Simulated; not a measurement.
# Zn vacancy in ZnSe (Stilleite), part 2 of 4

What does a Zn vacancy cost in ZnSe (Stilleite), and how do its neighbours move? It is set in a cell of 32 host atoms, in the charges 0, -1, -2.

DFT PBE, scalar-relativistic, plane waves, PAW. The steps go on from the part before.

## Step 10: Charge 0, second spin start

From the relaxed positions the run starts again without spin polarisation; the lower of the two states is kept.

File input.yaml:

```yaml
crystal:
  lattice:
    - [-5.7318403866, -5.7318403866, 5.7318403866]
    - [5.7318403866, -5.7318403866, -5.7318403866]
    - [5.7318403866, 5.7318403866, 5.7318403866]
  atoms:
    - { symbol: Zn, position: [0.0041170733, 0.4990163992, 0.499445695] }
    - { symbol: Zn, position: [0.4996762731, 0.2547904034, 0.2504042656] }
    - { symbol: Zn, position: [0.2495265323, 0.2549981593, 0.5001707257] }
    - { symbol: Zn, position: [-0.0003716492, 0.2495954212, 0.7535712984] }
    - { symbol: Zn, position: [0.7488761306, 0.49850577, 0.7498229702] }
    - { symbol: Zn, position: [0.4991245398, 0.4991330685, 0.0041986424] }
    - { symbol: Zn, position: [1.005369655, 0.7494757716, 0.2498716035] }
    - { symbol: Zn, position: [0.7494821327, -0.0009750258, 0.2499190993] }
    - { symbol: Zn, position: [0.4941292389, -0.0060761005, 0.4949073145] }
    - { symbol: Zn, position: [0.2489890754, -0.0012765506, 0.750024988] }
    - { symbol: Zn, position: [-0.00011405, 0.0042350308, 0.0008293893] }
    - { symbol: Zn, position: [0.7543329868, 0.2494408864, 0.0001916858] }
    - { symbol: Zn, position: [0.7449387343, 0.7444596254, 0.4955661788] }
    - { symbol: Zn, position: [0.4953606504, 0.7449124081, 0.7456423764] }
    - { symbol: Zn, position: [0.2491595902, 0.7494235025, 0.0047074713] }
    - { symbol: Se, position: [0.2494011375, 0.7426133037, 0.2493648907] }
    - { symbol: Se, position: [-0.0008746944, 0.7482524677, 0.49895008] }
    - { symbol: Se, position: [0.4943485639, 0.49949209, 0.2501359074] }
    - { symbol: Se, position: [0.2499784641, 0.4996548, 0.4947252074] }
    - { symbol: Se, position: [0.0001463112, 0.4993310389, 0.7502321401] }
    - { symbol: Se, position: [0.7490870207, 0.7493670546, 0.7497135319] }
    - { symbol: Se, position: [0.4982616205, 0.7481426374, -0.0006896944] }
    - { symbol: Se, position: [9.73694e-05, -0.0001353222, 0.2502770229] }
    - { symbol: Se, position: [0.7500163854, 0.2495982939, 0.2500016113] }
    - { symbol: Se, position: [0.4983861388, 0.2484022273, 0.4991101128] }
    - { symbol: Se, position: [0.2494619323, 0.2497465864, 0.7505731056] }
    - { symbol: Se, position: [0.0035154098, 0.2535383416, 0.003608578] }
    - { symbol: Se, position: [0.7497878013, 0.4993901458, 0.0010760149] }
    - { symbol: Se, position: [0.7487651795, -0.0013701125, 0.5005188751] }
    - { symbol: Se, position: [0.499339184, -0.0015413894, 0.7492835039] }
    - { symbol: Se, position: [0.2495596677, -0.0001376464, 0.00105733] }
  host:
    lattice:
      - [0.0, 2.8659201933, 2.8659201933]
      - [2.8659201933, 0.0, 2.8659201933]
      - [2.8659201933, 2.8659201933, 0.0]
    atoms:
      - { symbol: Zn, position: [0.0, 0.0, 0.0] }
      - { symbol: Se, position: [0.25, 0.25, 0.25] }
basis:
  ecutwfc: 420
  xc_grid: 2
kpoints:
  mp_grid: { grid: [2, 2, 2], shift: [0.5, 0.5, 0.5] }
hamiltonian:
  xc: pbe
scf:
  occupations: { method: gaussian, width: 0.01 }
output:
  forces: true
  stress: false
  eigenvalues: true
  charged_corrections:
    defect_position: [0.25, 0.5, 0.25]
    epsilon: [[10.7898, 0.0, 0.0], [0.0, 10.7898, 0.0], [0.0, 0.0, 10.7898]]
  write_density: true
  write_potential: true
  elf: true
  volumetric_format: npy
relax:
  adjacent_minimum: "off"
  f_tol: 0.025
  max_steps: 60
```

On the command line:

```sh
$ dft run input.yaml --threads 8 --pin off --max-ram 22528MiB --backend cpu --events-out ev --progress --plain --runs-dir out
```

What it wrote, cut to the lines that bear on the results:

```text
Warning: RAYON_NUM_THREADS=8 ignored (pool sized by the plan → 8); use --threads N
[...]
Pseudopotentials: kind: paw
Pseudopotential: Zn, paw, valence charge 12, recommended cutoff 420 eV (normal), Zn.paw
Pseudopotential: Se, paw, valence charge 16, recommended cutoff 420 eV (normal), Se.paw
Functional definition: PBE
[...]
Crystal: 31 atoms, lattice volume = 753.255 Å³
[...]
relax step   1: F+E_penalty+E_count = -137310.07599956 eV  Δ(F+E_penalty+E_count) = +0.000e0 eV  max|allowed force component| = 3.966e-2 eV/Å  Δτ_max = 0.0000 Å  (20 SCF iters, dr2 threshold 1.56e-5 eV, accepted)
[...]
relax step   2: F+E_penalty+E_count = -137310.07826209 eV  Δ(F+E_penalty+E_count) = -2.263e-3 eV  max|allowed force component| = 2.806e-2 eV/Å  Δτ_max = 0.0136 Å  (18 SCF iters, accepted)
[...]
SCF iter   5: F=—  HF=-137310.079191 eV  |F-HF|=—  |Δ(HF+E_count)|=   6.60e-5  Δρ=1.14e-4  dr2=3.57e-4  ethr=2.35e-7  ⟨swp⟩=1.0  Hψ=898  notcnv=0  defer=150
```

## Step 11: More of the same log: Zn vacancy (site a), charge +0, atoms relaxed at the host's cell, started again with a moment of 0 muB

The log, continued, cut to the lines that bear on the results:

```text
SCF iter   6: F=—  HF=-137310.079175 eV  |F-HF|=—  |Δ(HF+E_count)|=   1.61e-5  Δρ=5.88e-5  dr2=6.77e-5  ethr=8.19e-8  ⟨swp⟩=1.0  Hψ=898  notcnv=0  defer=150
[...]
SCF iter  17: F=-137310.078849 eV  HF=-137310.078850 eV  |F-HF|=8.96e-8  |Δ(HF+E_count)|=   2.33e-9  Δρ=2.03e-6  dr2=9.84e-8  ethr=2.29e-11  ⟨swp⟩=11.0  Hψ=6338  notcnv=0
[...]
  atom   1  Zn     0.00097146     0.00074981    -0.00154456
  atom   2  Zn    -0.00114468     0.00260922     0.00092820
  atom   3  Zn    -0.00223301     0.00133475     0.00092262
  atom   4  Zn    -0.00163940    -0.00219390    -0.00052029
  atom   5  Zn    -0.00005752    -0.00035232    -0.00018783
  atom   6  Zn    -0.00153315    -0.00100853    -0.00260764
  atom   7  Zn     0.00123048     0.00257705    -0.00100705
  atom   8  Zn    -0.00004745    -0.00029988    -0.00009219
[...]
--- Band table (eV) ---
[...]
```

## Step 12: The output, continued: Zn vacancy (site a), charge +0, atoms relaxed at the host's cell, started again with a moment of 0 muB

The log, continued, cut to the lines that bear on the results:

```text
[...]
--- Relaxed structure (3 steps of the walk, 3 accepted, 0 SCFs on fresh bases) ---
  F+E_penalty+E_count = -137310.07884949 eV   max|allowed force component| = 3.788e-3 eV/Å
  atoms:
    - { symbol: Zn, position: [0.005065529436665489, 0.499155135596383, 0.5003355286548496] }
    - { symbol: Zn, position: [0.49997123375231245, 0.2548564494812008, 0.24997571221238704] }
[...]
    - { symbol: Se, position: [0.005897036607890482, 0.2557220058825519, 0.0063893430358241965] }
    - { symbol: Se, position: [0.7501970098839766, 0.49916674737628397, 0.0007745901505681885] }
    - { symbol: Se, position: [0.7485800285806937, -0.0016897676385124322, 0.49992239851622156] }
    - { symbol: Se, position: [0.4993871562638039, -0.001706056143785134, 0.7490523583895721] }
    - { symbol: Se, position: [0.24944154638872268, 5.2378129040075994e-5, 0.0007824846553307618] }
```

It took 1.8 min on 8 threads of Intel Xeon Platinum 8259CL at 2.50GHz (Skylake/Cascade Lake), shared host; peak memory 3.9 GiB.

The steps of the relaxation:

```
step  energy from step 1 (eV/cell)  largest force component (eV/Å)
   1                        0.0000                          0.0397
   2                       -0.0023                          0.0281
   3                       -0.0028                          0.0038
```

Step 1 is the start.

The atom that moved most is Se27, by 0.02 Å.

The maps below use the cell's axes, with the origin moved to put the defect at the centre.

Density in a lattice plane of the grid's cell (edges 9.93 and 9.93 Å, at 0.499 of the third edge), which holds Zn and Se.

Ten even steps from '0' (0.00 e/Å³) to '9' (38.83 e/Å³):
```
200002200000000000000002
000000000000000000000000
000000000000000000000000
000000000000000000000000
000002810003810000000000
000001100003300000000000
000000000000000000000000
000000000000000000000000
000000000000000000100000
000000000000000005810000
000000000000000003200000
000000000000000000000000
000000000000000000000000
000000000000000000000000
910000000000000003810003
200000000000000001100002
000000000000000000000000
000000000000000000000000
000000100000000000000000
910004910000000000000003
```
Columns run along the first of these edges and rows up along the second, over one cell in 24 and 20 even steps from the bottom left corner. Atoms in the plane (fractional): Zn at (0.25, 0.74), Zn at (0.99, 0.99), Zn at (0.74, 0.25), Se at (0.73, 0.49), Se at (0.49, 0.73), Se at (0.24, 0.99), Se at (0.99, 0.24).

ELF in the same plane.

Ten even steps from '0' (0.00) to '9' (0.85):
```
013995588400000000001210
225899985102444210001122
113575322247787520001111
000221012488788620000000
000120002794168720000000
001110013894599500000000
001122225899996102444210
000111113799950168887520
000000001232101799788720
000000000000006993168620
000000000000018995687400
354310000000017999985101
888620000000004675322247
789720000000001221002488
168610000000001110002794
588400000000001110013985
985102344310001122225899
321247888620000111113575
012488789720000000001221
002794168610000000001110
```
Columns run along the first of these edges and rows up along the second, over one cell in 24 and 20 even steps from the bottom left corner. Atoms in the plane (fractional): Zn at (0.25, 0.74), Zn at (0.99, 0.99), Zn at (0.74, 0.25), Se at (0.73, 0.49), Se at (0.49, 0.73), Se at (0.24, 0.99), Se at (0.99, 0.24).

Both are smooth fields of the valence electrons: close to the nuclei they are not physical.

Maxima of ELF outside the ion cores: 0.86 beside Se, off the lines to its neighbours, 0.9 Å from Se; 0.83 on the Se–Zn line, 0.9 Å from Se; 0.83 in the shell around Se, 0.8 Å from Se.

This start ends 71 meV above the first, with 0.00 μB against 2.00; the first stands.

## Step 13: Relaxing the defect, charge -1

The start comes from the relaxed geometry of the nearest charge.

input.yaml, as its differences from that of step 10:

```diff
@@ -21,6 +21,6 @@
     - { symbol: Zn, position: [0.2491595902, 0.7494235025, 0.0047074713] }
-    - { symbol: Se, position: [0.2494011375, 0.7426133037, 0.2493648907] }
+    - { symbol: Se, position: [0.2476684254, 0.7417167881, 0.2493497767], spin: 0.25 }
     - { symbol: Se, position: [-0.0008746944, 0.7482524677, 0.49895008] }
-    - { symbol: Se, position: [0.4943485639, 0.49949209, 0.2501359074] }
-    - { symbol: Se, position: [0.2499784641, 0.4996548, 0.4947252074] }
+    - { symbol: Se, position: [0.4955953939, 0.4983781443, 0.2513984235], spin: 0.25 }
+    - { symbol: Se, position: [0.2484351102, 0.4967712989, 0.4936284622], spin: 0.25 }
     - { symbol: Se, position: [0.0001463112, 0.4993310389, 0.7502321401] }
@@ -32,3 +32,3 @@
     - { symbol: Se, position: [0.2494619323, 0.2497465864, 0.7505731056] }
-    - { symbol: Se, position: [0.0035154098, 0.2535383416, 0.003608578] }
+    - { symbol: Se, position: [0.0001069673, 0.2506332897, 0.0026214975], spin: 0.25 }
     - { symbol: Se, position: [0.7497878013, 0.4993901458, 0.0010760149] }
@@ -45,2 +45,3 @@
       - { symbol: Se, position: [0.25, 0.25, 0.25] }
+total_charge: -1
 basis:
@@ -58,2 +59,3 @@
   eigenvalues: true
+  populations: true
   charged_corrections:
@@ -65,2 +67,4 @@
   volumetric_format: npy
+magnetization:
+  spin_polarized: true
 relax:
```

On the command line:

```sh
$ dft run input.yaml --threads 8 --pin off --max-ram 22528MiB --backend cpu --events-out ev --progress --plain --runs-dir out
```

What it wrote, cut to the lines that bear on the results:

```text
Warning: RAYON_NUM_THREADS=8 ignored (pool sized by the plan → 8); use --threads N
[...]
Pseudopotentials: kind: paw
Pseudopotential: Zn, paw, valence charge 12, recommended cutoff 420 eV (normal), Zn.paw
Pseudopotential: Se, paw, valence charge 16, recommended cutoff 420 eV (normal), Se.paw
Functional definition: PBE
[...]
Crystal: 31 atoms, lattice volume = 753.255 Å³
[...]
spin=Collinear: Resta preconditioning applied to the charge; magnetization (m = ρ↑ − ρ↓) channel mixes plain (no charge-response kernel on spin).
[...]
SCF iter   3: F=—  HF=-137304.310912 eV  |F-HF|=—  |Δ(HF+E_count)|=   6.98e-4  Δρ=8.76e-5 (↑5.22e-5 ↓8.76e-5)  dr2=1.76e-4  dr2_m=1.13e-5  M=1.000 μB ∫|m|=1.071 μB  β_m=0.57  ethr=5.91e-7  ⟨swp⟩=2.0  Hψ=3112  notcnv=0  defer=308
```

## Step 14: The output, continued: Zn vacancy (site a), charge -1, atoms relaxed at the host's cell

The log, continued, cut to the lines that bear on the results:

```text
SCF iter   4: F=—  HF=-137304.310910 eV  |F-HF|=—  |Δ(HF+E_count)|=   1.35e-6  Δρ=4.24e-5 (↑2.67e-5 ↓4.24e-5)  dr2=4.65e-5  dr2_m=2.43e-6  M=1.000 μB ∫|m|=1.071 μB  β_m=0.69  ethr=4.04e-8  ⟨swp⟩=2.0  Hψ=3049  notcnv=0  defer=308
[...]
  F Makov-Payne    = -137304.098750  (F + E_corr1; no measured alignment; for a localised charge, not one spread in a band: unchecked)
  no potential alignment in this run, which stands beside a crystal: run the host's input off dft write-host-input, and read the two finished runs by dft place-levels (neither reads a slab, a wire or a sheet, whose cell leaves a vacuum)
--- Band table (eV; the first three rows and the last of 8) ---
[...]
```

## Step 15: The log goes on: Zn vacancy (site a), charge -1, atoms relaxed at the host's cell

Output, continued, cut to the lines that bear on the results:

```text
[...]
--- Relaxed structure (3 steps of the walk, 3 accepted, 0 SCFs on fresh bases) ---
  F+E_penalty+E_count = -137304.31058364 eV   max|allowed force component| = 1.652e-2 eV/Å
  atoms:
    - { symbol: Zn, position: [0.007065157970820947, 0.4987711724693535, 0.5009594180935599] }
    - { symbol: Zn, position: [0.500924692584658, 0.2574198220044021, 0.2502506835351989] }
[...]
    - { symbol: Se, position: [5.073677970948709e-5, 1.2460231104710617e-5, 0.2500718383288337] }
    - { symbol: Se, position: [0.7502496339961193, 0.24956563580474356, 0.24986333281981332] }
    - { symbol: Se, position: [0.49831294040297386, 0.2488507847839655, 0.49902181256864125] }
    - { symbol: Se, position: [0.24934344422656687, 0.24972324494759937, 0.7512145538822] }
    - { symbol: Se, position: [0.00761847198039288, 0.2575882851783673, 0.008455290928406814] }
```

## Step 16: The log goes on: Zn vacancy (site a), charge -1, atoms relaxed at the host's cell

Output, continued, cut to the lines that bear on the results:

```text
    - { symbol: Se, position: [0.750117730775687, 0.4990295993075987, 0.0008499038343138532] }
    - { symbol: Se, position: [0.7483531476297162, -0.0019736757383052583, 0.5000025159731254] }
    - { symbol: Se, position: [0.4988200767369101, -0.002336649386796924, 0.7485598105537209] }
    - { symbol: Se, position: [0.24937056474785513, 0.0002187068169442058, 0.0008725164652050865] }
--- Löwdin populations: 31 sites ---
[...]
    18     Se     16.9255     0.1609
    19     Se     17.0361     0.0296
    20     Se     17.0357     0.0306
    21     Se     17.0359     0.0303
    22     Se     17.0370     0.0274
    23     Se     17.0366     0.0283
    24     Se     17.0367     0.0281
    25     Se     17.0364     0.0287
    26     Se     16.9235     0.1676
    27     Se     17.0364     0.0289
    28     Se     17.0355     0.0312
    29     Se     17.0357     0.0305
    30     Se     17.0370     0.0272
  spilling = 0.006983 (of n_electrons = 437.000000)
```

Wall time 3.3 min (8 threads of Intel Xeon Platinum 8259CL at 2.50GHz (Skylake/Cascade Lake), shared host); peak memory 6.6 GiB.

Step by step:

```
step  energy from step 1 (eV/cell)  largest force component (eV/Å)
   1                        0.0000                          0.1930
   2                       -0.0296                          0.0836
   3                       -0.0344                          0.0165
```

Step 1 is the start.

The atom that moved most is Se27, by 0.07 Å.

The cell's moment is 1.00 μB; within the atoms' spheres the largest parts sit on Se27 (0.09), Se19 (0.09), Se18 (0.08), Se16 (0.08).

For the maps the cell is shifted so that the defect's site lies at its middle.

Density in a lattice plane of the grid's cell (edges 9.93 and 9.93 Å, at 0.499 of the third edge), which holds Zn and Se.

Values in e/Å³, 12 rows by 12 columns:
```
 0.79  0.22  0.88  1.29  0.21  0.04  0.05  0.07  0.03  0.02  0.08  0.60
 0.04  0.06  0.21  0.55  0.28  0.20  0.55  0.38  0.07  0.02  0.05  0.07
 0.03  0.05  0.66 34.42  0.74  1.13 31.43  0.71  0.06  0.02  0.02  0.02
 0.02  0.07  0.48  1.01  0.25  1.13  2.31  0.21  0.03  0.06  0.07  0.03
 0.03  0.05  0.07  0.05  0.06  0.15  0.10  0.04  0.22  0.73  0.38  0.07
 0.02  0.02  0.02  0.02  0.02  0.02  0.01  0.11  2.48 30.93  0.53  0.05
 0.06  0.07  0.03  0.02  0.03  0.03  0.02  0.15  1.13  1.09  0.19  0.04
 0.77  0.45  0.07  0.02  0.04  0.03  0.02  0.06  0.25  0.76  0.28  0.22
36.86  0.68  0.05  0.01  0.02  0.02  0.02  0.05  1.06 34.17  0.54  1.34
 1.42  0.21  0.04  0.06  0.07  0.03  0.02  0.07  0.47  0.63  0.21  0.88
 0.56  0.24  0.22  0.70  0.45  0.07  0.02  0.05  0.06  0.05  0.06  0.22
38.82  0.55  1.49 36.92  0.74  0.05  0.02  0.03  0.02  0.03  0.04  0.85
```
Columns run along the first of these edges and rows up along the second, over one cell in 12 and 12 even steps from the bottom left corner. Atoms in the plane (fractional): Zn at (0.25, 0.74), Zn at (0.99, 0.99), Zn at (0.74, 0.25), Se at (0.73, 0.49), Se at (0.49, 0.73), Se at (0.24, 0.99), Se at (0.99, 0.24).

ELF in the same plane.

Ten even steps from ' ' (0.00) to '@' (0.86):
```
  ..--@@%%++++%%%%==                    ..::..  
::::++%%@@@@@@%%==..  ::======::..      ....::::
....--++**++--::::::==####%%##++::      ........
      ::::..    ::==%%%%##%%%%**::              
      ..::      ::##@@==..**%%**::              
    ......    ..--%%%%==++@@%%++                
    ......::::::++%%@@@@@@@@**..  ::======::..  
      ..........==##@@@@@@++  ..**%%%%%%##++::  
                ..::----..  ::%%@@%%##%%%%**::  
                            ##@@@@--..##%%**::  
                          ..%%@@%%++**%%##==    
--++==--..                ..##@@@@@@@@##==..  ..
%%%%%%**::                  ==****++--::::::==##
##%%%%##::                  ..::::..    ::==%%%%
..**%%**..                  ......      ::##@@==
++%%%%==                    ......    ..==%%%%++
@@%%++..  ::--====--..      ......::::::++%%@@@@
--::..::==##%%%%%%**::        ..........--++##++
  ..::==%%%%##%%%%##::                  ..::::..
    ::##@@==..**%%**..                  ......  
```
Columns run along the first of these edges and rows up along the second, over one cell in 24 and 20 even steps from the bottom left corner. Atoms in the plane (fractional): Zn at (0.25, 0.74), Zn at (0.99, 0.99), Zn at (0.74, 0.25), Se at (0.73, 0.49), Se at (0.49, 0.73), Se at (0.24, 0.99), Se at (0.99, 0.24).

Both are smooth fields of the valence electrons: close to the nuclei they are not physical.

Spin density (up less down) in a lattice plane of the grid's cell (edges 9.93 and 9.93 Å, at 0.499 of the third edge), which holds Zn and Se.

Ten even steps from '0' (-0.02 e/Å³) to '9' (0.05 e/Å³):
```
333333443333333333333333
333334433333333333333333
333333333335654333333333
333333333357864333333333
333334533454044333333333
333333433343475333333333
333333333469964333333333
333333333345433334334333
333333333333333466455433
333333333333334792077433
333333333333334773575333
333333333333334444443333
333333333333333333333333
333333333333333333333334
234333333333333334533343
343333333333333333333343
333333333333333333333333
333333333333333333333333
333334433333333333333333
433333233333333333333333
```
Columns run along the first of these edges and rows up along the second, over one cell in 24 and 20 even steps from the bottom left corner. Atoms in the plane (fractional): Zn at (0.25, 0.74), Zn at (0.99, 0.99), Zn at (0.74, 0.25), Se at (0.73, 0.49), Se at (0.49, 0.73), Se at (0.24, 0.99), Se at (0.99, 0.24).

Outside the cores ELF peaks at 0.87 beside Se, off the lines to its neighbours, 0.9 Å from Se; 0.83 on the Se–Zn line, 0.9 Å from Se; 0.83 in the shell around Se, 0.8 Å from Se.

[end of part 2 of 4]
